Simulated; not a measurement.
# Ir in [Xe] 4f14 5d7 6s2: an all-electron calculation

Aim: the levels, the sizes of the orbitals and the parts of the energy of neutral iridium.

The numbers are computed with a radial shooting solver on a logarithmic mesh, Libxc functionals (scalar-relativistic Kohn-Sham, PW91, spin-polarised, spherical densities, finite nucleus; open shells are filled with parallel spins first), except any that are marked as measured or tabulated.

### Step 1. Starting point

* element: iridium (Z = 77)
* charge: 0
* electrons: 77
* configuration: [Xe] 4f14 5d7 6s2
* nuclear rms radius: 5.4032 fm

The outer shells:

Ir
```
[Xe] core
4f [↑↓][↑↓][↑↓][↑↓][↑↓][↑↓][↑↓]
5d [↑↓][↑↓][↑ ][↑ ][↑ ]
6s [↑↓]
```

### Step 2. The run

Input:

```text
Z 77
configuration [Xe] 4f14 5d7 6s2
relativity scalar-relativistic
functional pw91,pw91
spin polarised
nucleus finite rms 5.4032 fm
c 137.035999084
```

Q: Predict the outcome of this run.

As calculated:

```
                        quantity                     value
                    total energy       -17825.8836 hartree
exchange-correlation share of it                    1.95 %
                            −T/E                    1.1113
          highest occupied level        6s down, -5.877 eV
    most extended occupied level  6s down, <r> = 2.97 bohr
 radius at density 0.001 e/bohr³                 4.52 bohr
    maxima of the radial density                         4
         ionisation energy, NIST           8.967 (exp.) eV
```

What this shows: 6 principal shells are occupied and 4 maxima appear in the radial density; where shells overlap, one shows as a shoulder or not at all. Relativity lifts −T/E to 1.111. The top level binds by 5.877 eV, 66 % of the NIST ionisation energy of 8.967 eV; the potential of a semilocal functional falls off too fast, so its top eigenvalue is too shallow. Open shells are spherical and high-spin; term and fine-structure splittings are not resolved. Spin-orbit splitting is averaged out at the scalar-relativistic level.

**Sources of the measured values.**

From NIST: ionisation energy of Ir 8.96702 eV.

The run behind this needed 0.28 s (wall time) on one thread (processor not recorded).
